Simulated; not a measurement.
# Si2Mo: properties at the relaxed cell, part 2 of 4

The task, for Si2Mo: relax it again with other functionals.

DFT PBE, scalar-relativistic, plane waves, PAW. Earlier steps stand in the parts before. Steps at another level of theory say so in their titles or inputs.

### Step 3. Relaxing with PBE+D3(BJ)

File input.yaml:

```yaml
crystal:
  lattice:
    - [4.6130378836, 0.0, 0.0]
    - [-2.3065189418, 3.9950079958, 0.0]
    - [0.0, 0.0, 6.6094224731]
  atoms:
    - { symbol: Si, position: [0.1639792765, 0.8360207235, 0.8333333333] }
    - { symbol: Si, position: [0.327958553, 0.1639792765, 0.1666666667] }
    - { symbol: Si, position: [0.8360207235, 0.672041447, 0.5] }
    - { symbol: Si, position: [0.8360207235, 0.1639792765, 0.8333333333] }
    - { symbol: Si, position: [0.672041447, 0.8360207235, 0.1666666667] }
    - { symbol: Si, position: [0.1639792765, 0.327958553, 0.5] }
    - { symbol: Mo, position: [0.5, 0.0, 0.5] }
    - { symbol: Mo, position: [0.0, 0.5, 0.1666666667] }
    - { symbol: Mo, position: [0.5, 0.5, 0.8333333333] }
basis:
  ecutwfc: 420
kpoints:
  mp_grid: { grid: [9, 9, 6] }
hamiltonian:
  xc: pbe
  dispersion: d3bj
scf:
  occupations: { method: gaussian, width: 0.01 }
output:
  forces: true
  stress: true
  eigenvalues: true
  write_density: true
  write_potential: true
  elf: true
  volumetric_format: npy
relax:
  adjacent_minimum: "off"
  f_tol: 0.005
  max_steps: 50
  cell: { stress_tol: 0.05 }
```

Run with:

```
dft run input.yaml --threads 2 --pin off --max-ram 5120MiB --backend cpu --events-out ev --progress --plain --runs-dir out
```

The log of the run:

```text
Warning: RAYON_NUM_THREADS=2 ignored (pool sized by the plan → 2); use --threads N
Engine: dft, aarch64-unknown-linux-gnu
Pseudopotentials: kind: paw
Pseudopotential: Si, paw, valence charge 4, recommended cutoff 420 eV (normal), Si.paw
Pseudopotential: Mo, paw, valence charge 14, recommended cutoff 420 eV (normal), Mo.paw
Functional definition: PBE
  parameter kappa = 0.804
  parameter beta = 0.06672455060314922
  exchange = pbe_x(kappa = kappa, mu = beta*pi^2/3)
  correlation = pbe_c(beta = beta)
Crystal: 9 atoms, lattice volume = 121.806 Å³
Basis set: ecut = 420 eV, 2405 PW (Γ), exchange–correlation on 64×64×90 points (8 copies of the dense FFT grid, shifted against one another)
Bands: 42, of which v1, the nominal top of the filled ones, is band 33 counted from 1 (32 counted from 0)
Symmetry: 12 space group operations
Space group: P6222 (ITA 180), of the structure as read, at distance tolerance 5.0e-5 Å
k-points: 48 of 486 (time reversal used)
Non-local potential: Si, projectors of the file, l = 0: 2, l = 1: 2, l = 2: 2
Non-local potential: Mo, projectors of the file, l = 0: 3, l = 1: 2, l = 2: 2, l = 3: 1
PAW form: soft (Blöchl's): semilocal exchange-correlation on the pseudo side does not see the compensation charge
PAW one-centre angular grid: Si, 110 points (default); XC on 64 Gauss nodes
PAW one-centre angular grid: Mo, 590 points (default); XC on 64 Gauss nodes
Initial density: superposition of atomic densities (neutral atoms: chi_scale 0, normalization atom), corrected by the library's trained network
Initial wavefunctions: pseudopotential atomic-orbital guess
Functional: x = pbe(κ = 0.804, μ = 0.2195149727645171), c = pbe(β = 0.06672455060314922)
SCF iter   1: F=—  HF=-18692.273429 eV  |F-HF|=—  |Δ(HF+E_count)|=         —  Δρ=6.63e-3  dr2=4.27e-2  ethr=1.77e-3  ⟨swp⟩=7.0  Hψ=8664  notcnv=0
preconditioner: auto → Resta (q_TF=auto, 2.463 Å⁻¹)  ε∞=10.4  [insulator: Δε(μ)=0.199 eV  Ē_g=7.109 eV  σ=0.010 eV  W_gap=1.00  n_scr=22 (ndim 8)  ℏωp=21.8 eV  f_vac=0.000  D(μ)=0.00/eV (n_scr^D=0)  ε∞_Penn≈10.4]
SCF iter   2: F=—  HF=-18692.271654 eV  |F-HF|=—  |Δ(HF+E_count)|=   1.77e-3  Δρ=3.34e-3  dr2=7.22e-3  ethr=6.48e-5  ⟨swp⟩=2.1  Hψ=2790  notcnv=0  defer=124
SCF iter   3: F=—  HF=-18692.272013 eV  |F-HF|=—  |Δ(HF+E_count)|=   3.59e-4  Δρ=6.37e-4  dr2=2.45e-4  ethr=1.09e-5  ⟨swp⟩=2.1  Hψ=2673  notcnv=0  defer=129
SCF iter   4: F=—  HF=-18692.272047 eV  |F-HF|=—  |Δ(HF+E_count)|=   3.38e-5  Δρ=6.60e-5  dr2=2.33e-6  ethr=3.71e-7  ⟨swp⟩=2.4  Hψ=2763  notcnv=0  defer=129
SCF iter   5: F=—  HF=-18692.272027 eV  |F-HF|=—  |Δ(HF+E_count)|=   1.99e-5  Δρ=7.90e-6  dr2=4.09e-8  ethr=3.53e-9  ⟨swp⟩=2.2  Hψ=2951  notcnv=0  defer=129
SCF iter   6: F=-18692.272027 eV  HF=-18692.272027 eV  |F-HF|=1.53e-10  |Δ(HF+E_count)|=   8.24e-9  Δρ=1.17e-6  dr2=9.64e-10  ethr=6.19e-11  ⟨swp⟩=10.5  Hψ=11906  notcnv=0
SCF 1 converged in 6 iterations: F = -18692.272027 eV  dr2 = 9.64e-10
relax step   1: F+E_penalty+E_count = -18692.27202666 eV  Δ(F+E_penalty+E_count) = +0.000e0 eV  max|allowed force component| = 2.314e-3 eV/Å  Δτ_max = 0.0000 Å  P = -6.992 GPa  Ω = 121.806 Å³  (6 SCF iters, dr2 threshold 1.00e-7 eV, accepted)
Crystal: 9 atoms, lattice volume = 116.523 Å³
Basis set: ecut = 420 eV, 2283 PW (Γ), exchange–correlation on 64×64×90 points (8 copies of the dense FFT grid, shifted against one another)
Initial density: handed on by an earlier stage of this run
Initial wavefunctions: those handed on with the density
iter 1 solved again at ethr=1.46e-5 eV; its pass at ethr=3.10e-3 eV (dr2=9.64e-3 eV) is discarded
SCF iter   1: F=—  HF=-18692.355841 eV  |F-HF|=—  |Δ(HF+E_count)|=         —  Δρ=2.58e-3  dr2=9.09e-3  ethr=1.46e-5  ⟨swp⟩=3.1  Hψ=9906  notcnv=0
preconditioner: auto → Resta (q_TF=auto, 2.482 Å⁻¹)  ε∞=10.0  [insulator: Δε(μ)=0.172 eV  Ē_g=7.413 eV  σ=0.010 eV  W_gap=1.00  n_scr=22 (ndim 8)  ℏωp=22.3 eV  f_vac=0.000  D(μ)=0.00/eV (n_scr^D=0)  ε∞_Penn≈10.0]
SCF iter   2: F=—  HF=-18692.354008 eV  |F-HF|=—  |Δ(HF+E_count)|=   1.83e-3  Δρ=1.42e-3  dr2=2.02e-3  ethr=1.38e-5  ⟨swp⟩=2.0  Hψ=2468  notcnv=0
SCF iter   3: F=—  HF=-18692.353662 eV  |F-HF|=—  |Δ(HF+E_count)|=   3.46e-4  Δρ=2.22e-4  dr2=3.16e-5  ethr=3.07e-6  ⟨swp⟩=2.1  Hψ=2930  notcnv=0
SCF iter   4: F=—  HF=-18692.353712 eV  |F-HF|=—  |Δ(HF+E_count)|=   4.99e-5  Δρ=3.26e-5  dr2=9.66e-7  ethr=4.79e-8  ⟨swp⟩=2.9  Hψ=4051  notcnv=0
iter 5 did not close the SCF: its close was put off for the readings that it lacked (scf_convergence_deferred on its scf_iter line)
SCF iter   5: F=-18692.353711 eV  HF=-18692.353712 eV  |F-HF|=1.19e-7  |Δ(HF+E_count)|=   1.19e-7  Δρ=9.08e-6  dr2=1.35e-7  ethr=1.46e-9  ⟨swp⟩=2.0  Hψ=3456  notcnv=0
SCF iter   6: F=-18692.353711 eV  HF=-18692.353711 eV  |F-HF|=2.93e-9  |Δ(HF+E_count)|=   2.83e-8  Δρ=1.54e-6  dr2=3.66e-9  ethr=2.04e-10  ⟨swp⟩=5.8  Hψ=11395  notcnv=0
SCF 2 converged in 6 iterations: F = -18692.353711 eV  dr2 = 3.66e-9
relax step   2: F+E_penalty+E_count = -18692.35371148 eV  Δ(F+E_penalty+E_count) = -8.168e-2 eV  max|allowed force component| = 6.806e-2 eV/Å  Δτ_max = 0.0033 Å  P = +2.465 GPa  Ω = 116.523 Å³  energy of the carried Pulay correction = +1.296e-3 eV  (6 SCF iters, dr2 threshold 9.00e-7 eV, accepted)
Crystal: 9 atoms, lattice volume = 117.855 Å³
Basis set: ecut = 420 eV, 2331 PW (Γ), exchange–correlation on 64×64×90 points (8 copies of the dense FFT grid, shifted against one another)
iter 1 solved again at ethr=7.75e-7 eV; its pass at ethr=3.10e-3 eV (dr2=5.12e-4 eV) is discarded
SCF iter   1: F=—  HF=-18692.363699 eV  |F-HF|=—  |Δ(HF+E_count)|=         —  Δρ=6.61e-4  dr2=5.19e-4  ethr=7.75e-7  ⟨swp⟩=3.0  Hψ=9637  notcnv=0
preconditioner: auto → Resta (q_TF=auto, 2.477 Å⁻¹)  ε∞=10.1  [insulator: Δε(μ)=0.182 eV  Ē_g=7.331 eV  σ=0.010 eV  W_gap=1.00  n_scr=22 (ndim 8)  ℏωp=22.2 eV  f_vac=0.000  D(μ)=0.00/eV (n_scr^D=0)  ε∞_Penn≈10.1]
SCF iter   2: F=—  HF=-18692.363618 eV  |F-HF|=—  |Δ(HF+E_count)|=   8.15e-5  Δρ=3.69e-4  dr2=1.19e-4  ethr=7.75e-7  ⟨swp⟩=1.4  Hψ=2252  notcnv=0
SCF iter   3: F=—  HF=-18692.363595 eV  |F-HF|=—  |Δ(HF+E_count)|=   2.31e-5  Δρ=6.00e-5  dr2=3.19e-6  ethr=1.80e-7  ⟨swp⟩=2.5  Hψ=2879  notcnv=0
iter 4 did not close the SCF: its close was put off for the readings that it lacked (scf_convergence_deferred on its scf_iter line)
SCF iter   4: F=-18692.363594 eV  HF=-18692.363594 eV  |F-HF|=7.67e-9  |Δ(HF+E_count)|=   2.39e-7  Δρ=9.38e-6  dr2=6.22e-8  ethr=4.83e-9  ⟨swp⟩=2.7  Hψ=2932  notcnv=0
iter 5 did not close the SCF: its close was put off for the readings that it lacked (scf_convergence_deferred on its scf_iter line)
SCF iter   5: F=-18692.363594 eV  HF=-18692.363594 eV  |F-HF|=1.82e-11  |Δ(HF+E_count)|=   4.29e-9  Δρ=9.10e-7  dr2=5.91e-10  ethr=9.43e-11  ⟨swp⟩=2.3  Hψ=3162  notcnv=0
SCF iter   6: F=-18692.363594 eV  HF=-18692.363594 eV  |F-HF|=2.18e-11  |Δ(HF+E_count)|=  6.55e-11  Δρ=1.57e-7  dr2=3.29e-11  ethr=1.00e-12  ⟨swp⟩=4.1  Hψ=9818  notcnv=0
SCF 3 converged in 6 iterations: F = -18692.363594 eV  dr2 = 3.29e-11
relax step   3: F+E_penalty+E_count = -18692.36359448 eV  Δ(F+E_penalty+E_count) = -9.883e-3 eV  max|allowed force component| = 9.656e-3 eV/Å  Δτ_max = 0.0031 Å  P = -0.148 GPa  Ω = 117.855 Å³  energy of the carried Pulay correction = +9.637e-4 eV  (6 SCF iters, dr2 threshold 9.00e-7 eV, accepted)
Crystal: 9 atoms, lattice volume = 117.780 Å³
iter 1 solved again at ethr=1.07e-8 eV; its pass at ethr=3.10e-3 eV (dr2=7.06e-6 eV) is discarded
SCF iter   1: F=—  HF=-18692.363642 eV  |F-HF|=—  |Δ(HF+E_count)|=         —  Δρ=5.78e-5  dr2=7.27e-6  ethr=1.07e-8  ⟨swp⟩=2.1  Hψ=8988  notcnv=0
preconditioner: auto → Resta (q_TF=auto, 2.477 Å⁻¹)  ε∞=10.1  [insulator: Δε(μ)=0.180 eV  Ē_g=7.337 eV  σ=0.010 eV  W_gap=1.00  n_scr=22 (ndim 8)  ℏωp=22.2 eV  f_vac=0.000  D(μ)=0.00/eV (n_scr^D=0)  ε∞_Penn≈10.1]
SCF iter   2: F=—  HF=-18692.363665 eV  |F-HF|=—  |Δ(HF+E_count)|=   2.37e-5  Δρ=2.98e-5  dr2=1.59e-6  ethr=1.07e-8  ⟨swp⟩=2.5  Hψ=2945  notcnv=0
iter 3 did not close the SCF: its close was put off for the readings that it lacked (scf_convergence_deferred on its scf_iter line)
SCF iter   3: F=-18692.363665 eV  HF=-18692.363665 eV  |F-HF|=2.27e-8  |Δ(HF+E_count)|=   3.89e-7  Δρ=5.21e-6  dr2=3.94e-8  ethr=2.40e-9  ⟨swp⟩=2.0  Hψ=2806  notcnv=0
iter 4 did not close the SCF: its close was put off for the readings that it lacked (scf_convergence_deferred on its scf_iter line)
SCF iter   4: F=-18692.363665 eV  HF=-18692.363665 eV  |F-HF|=1.09e-11  |Δ(HF+E_count)|=   6.48e-9  Δρ=9.26e-7  dr2=5.54e-10  ethr=5.96e-11  ⟨swp⟩=2.1  Hψ=2935  notcnv=0
iter 5 did not close the SCF: its close was put off for the readings that it lacked (scf_convergence_deferred on its scf_iter line)
SCF iter   5: F=-18692.363665 eV  HF=-18692.363665 eV  |F-HF|=0.00e0  |Δ(HF+E_count)|=  5.82e-11  Δρ=8.29e-8  dr2=5.86e-12  ethr=1.00e-12  ⟨swp⟩=1.8  Hψ=2271  notcnv=0
SCF iter   6: F=-18692.363665 eV  HF=-18692.363665 eV  |F-HF|=3.64e-12  |Δ(HF+E_count)|=  7.28e-12  Δρ=1.46e-8  dr2=2.65e-13  ethr=1.00e-12  ⟨swp⟩=4.0  Hψ=8123  notcnv=0
SCF 4 converged in 6 iterations: F = -18692.363665 eV  dr2 = 2.65e-13
relax step   4: F+E_penalty+E_count = -18692.36366505 eV  Δ(F+E_penalty+E_count) = -7.058e-5 eV  max|allowed force component| = 2.514e-3 eV/Å  Δτ_max = 0.0004 Å  P = -0.008 GPa  Ω = 117.780 Å³  energy of the carried Pulay correction = +9.822e-4 eV  (6 SCF iters, accepted)
Initial wavefunctions: pseudopotential atomic-orbital guess (no wavefunctions were taken with the density)
iter 1 solved again at ethr=2.34e-7 eV; its pass at ethr=3.10e-3 eV (dr2=1.55e-4 eV) is discarded
SCF iter   1: F=—  HF=-18692.362747 eV  |F-HF|=—  |Δ(HF+E_count)|=         —  Δρ=5.09e-5  dr2=4.04e-7  ethr=2.34e-7  ⟨swp⟩=3.3  Hψ=14218  notcnv=0
SCF iter   2: F=—  HF=-18692.362767 eV  |F-HF|=—  |Δ(HF+E_count)|=   2.06e-5  Δρ=2.65e-5  dr2=1.07e-7  ethr=6.13e-10  ⟨swp⟩=2.0  Hψ=3090  notcnv=0
SCF iter   3: F=—  HF=-18692.362767 eV  |F-HF|=—  |Δ(HF+E_count)|=   1.23e-7  Δρ=1.96e-6  dr2=3.51e-9  ethr=1.63e-10  ⟨swp⟩=3.0  Hψ=3600  notcnv=0
SCF iter   4: F=—  HF=-18692.362767 eV  |F-HF|=—  |Δ(HF+E_count)|=  8.00e-11  Δρ=6.11e-7  dr2=1.80e-10  ethr=5.31e-12  ⟨swp⟩=2.0  Hψ=2502  notcnv=0
iter 5 did not close the SCF: its close was put off for the readings that it lacked (scf_convergence_deferred on its scf_iter line)
SCF iter   5: F=-18692.362767 eV  HF=-18692.362767 eV  |F-HF|=1.09e-11  |Δ(HF+E_count)|=  6.91e-11  Δρ=1.19e-7  dr2=6.97e-12  ethr=1.00e-12  ⟨swp⟩=1.0  Hψ=2016  notcnv=0
SCF iter   6: F=-18692.362767 eV  HF=-18692.362767 eV  |F-HF|=0.00e0  |Δ(HF+E_count)|=  7.28e-12  Δρ=1.04e-8  dr2=1.02e-13  ethr=1.00e-12  ⟨swp⟩=4.1  Hψ=7489  notcnv=0
SCF 5 converged in 6 iterations: F = -18692.362767 eV  dr2 = 1.02e-13
relax step   5: F+E_penalty+E_count = -18692.36276740 eV  Δ(F+E_penalty+E_count) = +8.977e-4 eV  max|allowed force component| = 2.532e-3 eV/Å  Δτ_max = 0.0000 Å  P = -0.014 GPa  Ω = 117.780 Å³  stress off target by 1.68e-2 GPa  SCF on the basis re-selected at this cell (its energy is not comparable with the rows above)  (6 SCF iters)
basis re-selected at this cell: Δ(F+E_penalty+E_count) = +8.977e-4 eV, ΔP = -0.006 GPa vs the last step (what re-selecting the basis moved, of the pressure what is left beyond the Pulay correction that the steps carried, after the strain that the cell walked since its last selection, with what the two solves' SCF thresholds leave and, on support functions, any second-order correction that the steps lacked; it is no measure of the basis error at this ecutwfc). This SCF's stress stands 1.68e-2 GPa from its target on what of the cell is left free (relax.cell.stress_tol is 5.00e-2 GPa) and its largest allowed force component is 2.53e-3 eV/Å (relax.f_tol is 5.00e-3 eV/Å): within both
SCF converged after 6 iterations
Free energy (F): -18692.362767 eV
Harris-Foulkes:  -18692.362767 eV  (|F-HF|=0.00e0)
Internal energy: -18692.362767 eV  (E = F + TS)
E sigma→0 (E₀):  -18692.362767 eV
Fermi energy:    17.016376 eV
--- Per-component energies (eV) ---
  E_band       = -108.451888
  E_kinetic    = 1602.209036
  E_local      = -3388.798711  (includes V_loc(G=0)·N_el)
  E_nonlocal   = 579.848970
  E_hartree    = 1268.184467
  E_xc         = -898.178967
  E_vxc        = -990.134179  (∫ρ·V_xc dr)
  E_paw        = -12681.277864  (= ΣΔE_a)
  E_vpaw       = -447.946010  (= ΣTr[D̂ρ^β])
  E_aug_tail   = 0.000085  (compensation charges beyond the density's cutoff)
  E_ewald      = -5169.025706
  E_disp       = -5.324078  (pairwise vdW)
  E_smearing   = -0.000000  (= −TS)
  E_closure    = -0.000000  (closes the sum)
  Σ components = -18692.362767   (vs F -18692.362767, Δ=0.00e0)
--- Forces (eV/Å), atoms counted from 1 ---
  atom   1  Si    -0.00219255     0.00126587     0.00000000
  atom   2  Si    -0.00219255    -0.00126587    -0.00000000
  atom   3  Si    -0.00000000     0.00253173     0.00000000
  atom   4  Si     0.00219255    -0.00126587     0.00000000
  atom   5  Si     0.00219255     0.00126587    -0.00000000
  atom   6  Si     0.00000000    -0.00253173     0.00000000
  atom   7  Mo     0.00000000     0.00000000     0.00000000
  atom   8  Mo    -0.00000000    -0.00000000     0.00000000
  atom   9  Mo     0.00000000    -0.00000000    -0.00000000
  max |Σ_I F_I| component: 1.09e-16 eV/Å
--- Stress (GPa, compression-positive) ---
       -0.016809       0.000000       0.000000
       -0.000000      -0.016809       0.000000
        0.000000       0.000000      -0.008757
  P = ⅓ Tr σ = -0.0141 GPa (-0.141 kbar)
--- Band table (eV; the first three rows and the last of 48) ---
  k-point 0: bands = ["-44.1380", "-44.1051", "-44.1051", "-18.3961", "-18.3931", "-18.3931", "-18.3807", "-18.3807", "-18.2877", "-18.2282", "-18.2282", "-18.2095", "2.7821", "5.8989", "5.8989", "9.5514", "10.2850", "10.2850", "10.8802", "10.8802", "11.6916", "11.9542", "11.9542", "12.2969", "13.2358", "13.2358", "13.6934", "13.6934", "13.9238", "13.9238", "14.2166", "14.8701", "16.1369", "19.0316", "19.3968", "19.3968", "19.5307", "19.5608", "19.7745", "19.7745", "20.0463", "20.0463"]
  k-point 1: bands = ["-44.1367", "-44.1122", "-44.0994", "-18.4227", "-18.3920", "-18.3888", "-18.3720", "-18.3557", "-18.2890", "-18.2537", "-18.2174", "-18.2061", "2.8862", "5.0863", "6.7062", "9.6347", "10.1511", "10.5493", "10.6047", "11.1994", "11.2147", "11.7089", "11.8375", "12.0512", "13.5050", "13.5142", "13.5264", "13.9254", "13.9816", "14.0152", "14.3530", "14.9209", "16.3604", "19.1262", "19.1639", "19.4396", "19.5015", "19.5507", "19.5603", "19.5825", "19.9013", "20.0625"]
  k-point 2: bands = ["-44.1328", "-44.1198", "-44.0956", "-18.4415", "-18.3944", "-18.3814", "-18.3668", "-18.3143", "-18.2911", "-18.2764", "-18.2401", "-18.1913", "3.1924", "4.3291", "7.4345", "9.8690", "9.9848", "10.2067", "10.4272", "11.3028", "11.4407", "11.5307", "11.5446", "11.7409", "13.3077", "13.4084", "13.5160", "13.6415", "14.3129", "14.7297", "14.8797", "15.1643", "16.6254", "19.0745", "19.1000", "19.1832", "19.4999", "19.5676", "19.6319", "19.7165", "19.7356", "19.8420"]
  k-point 47: bands = ["-44.1264", "-44.1105", "-44.1105", "-18.4427", "-18.4321", "-18.4321", "-18.3401", "-18.3401", "-18.3157", "-18.2259", "-18.2259", "-18.1847", "5.8205", "5.8205", "6.1132", "7.2232", "7.2232", "8.5978", "10.8340", "11.0691", "11.0691", "11.9130", "13.0687", "13.0687", "13.6207", "13.6207", "13.7051", "13.7727", "15.0768", "15.0768", "15.4480", "15.4480", "16.3641", "17.6158", "18.1923", "18.1923", "18.8278", "18.8278", "19.0089", "19.2691", "19.2691", "20.3047"]
--- Relaxed structure (4 steps of the walk, 4 accepted, 1 SCFs on fresh bases) ---
  F+E_penalty+E_count = -18692.36276740 eV   max|allowed force component| = 2.532e-3 eV/Å   (the final SCF, on the basis selected at the relaxed cell)
  cell:  # Å, volume = 117.7801 Å³
    - [4.558409911509261, 0.0, -2.389700720271433e-34]
    - [-2.2792049557546306, 3.947698784229795, 6.774649773364586e-35]
    - [-3.4238915966270048e-34, -8.559728991567512e-35, 6.545073428963515]
  atoms:
    - { symbol: Si, position: [0.16393957835726802, 0.836060421642732, 0.8333333333333333] }
    - { symbol: Si, position: [0.32787915671453605, 0.16393957835726802, 0.16666666666666669] }
    - { symbol: Si, position: [0.8360604216427319, 0.6721208432854638, 0.49999999999999994] }
    - { symbol: Si, position: [0.8360604216427319, 0.16393957835726802, 0.8333333333333333] }
    - { symbol: Si, position: [0.672120843285464, 0.836060421642732, 0.16666666666666669] }
    - { symbol: Si, position: [0.16393957835726802, 0.32787915671453605, 0.49999999999999994] }
    - { symbol: Mo, position: [0.49999999999999994, 4.824697549755208e-20, 0.49999999999999994] }
    - { symbol: Mo, position: [1.4325491624033312e-35, 0.49999999999999994, 0.16666666666666669] }
    - { symbol: Mo, position: [0.49999999999999994, 0.49999999999999994, 0.8333333333333333] }
```

It took 64 s on 2 threads of Arm Neoverse V2, shared host; peak memory 0.48 GiB.

Relaxation path:

| step | E - E(step 1) (eV/cell) | largest force component (eV/Å) | pressure (GPa) | volume (Å³) |
| --- | --- | --- | --- | --- |
| 1 | 0.0000 | 0.0023 | -6.99 | 121.81 |
| 2 | -0.0817 | 0.0681 | 2.46 | 116.52 |
| 3 | -0.0916 | 0.0097 | -0.15 | 117.85 |
| 4 | -0.0916 | 0.0025 | -0.01 | 117.78 |
| 5 | -0.0907 | 0.0025 | -0.01 | 117.78 |

Step 1 is the start. Step 5 repeats the geometry before it on a plane-wave basis chosen anew for that cell, so its energy need not be comparable with the rows above.

|  | before | after | change |
| --- | --- | --- | --- |
| a (Å) | 4.613 | 4.558 | -1.2 % |
| b (Å) | 4.613 | 4.558 | -1.2 % |
| c (Å) | 6.609 | 6.545 | -1.0 % |
| volume (Å³/atom) | 13.53 | 13.09 | -3.3 % |
| shortest distance (Å) | 2.563 | 2.537 | -1.0 % |
| space group (0.01 Å) | P6_222 | P6_222 | same |

The run keeps the 12 symmetry operations of the start, so it could not have lowered the symmetry.

Density in a lattice plane of the grid's cell (edges 4.56 and 4.56 Å, at 0.167 of the third edge), which holds Si and Mo.

Ten even steps from '0' (0.08 e/Å³) to '9' (6.54 e/Å³):
```
000000000000000000000000
000000000000000000000000
000000000000000000000000
000000000000000000000000
000100000000000000000000
122211000000000000000000
455532100000000000000012
888742100000000000000136
999741000000000000001369
998631000000000000013689
996310000000000000014799
863100000000000000124788
421000000000000000123555
100000000000000000011222
000000000000000000000100
000000000000000000000000
000000000000000000000000
000000000000000000000000
000000000000000000000000
000000000000000000000000
```
Columns run along the first of these edges and rows up along the second, over one cell in 24 and 20 even steps from the bottom left corner. Atoms in the plane (fractional): Si at (0.33, 0.16), Si at (0.67, 0.84), Mo at (0.00, 0.50).

ELF in the same plane.

Ten even steps from '0' (0.22) to '9' (0.75):
```
788999987655565321225788
777888876556652000014788
555554444467631122026887
211111113578630121268974
001110013688630002699731
245642113688631137996300
899985213688754578852025
989995213567666776411379
558984112455555553103798
258972013455555431027985
589730135555555421148985
997311467766676531259998
852025887545788631258999
200369973113688631124654
013799620003688631001110
247986212103687531111111
578862022113676444445555
788741000025665567888877
788752212356555678999988
788877666665556666677888
```
Columns run along the first of these edges and rows up along the second, over one cell in 24 and 20 even steps from the bottom left corner. Atoms in the plane (fractional): Si at (0.33, 0.16), Si at (0.67, 0.84), Mo at (0.00, 0.50).

Both are smooth fields of the valence electrons: close to the nuclei they are not physical.

Maxima of ELF outside the ion cores: 0.75 on the Si–Mo line, 0.9 Å from Si; 0.72 beside Si, off the lines to its neighbours, 0.9 Å from Si.

(Part 2 of 4 ends here.)
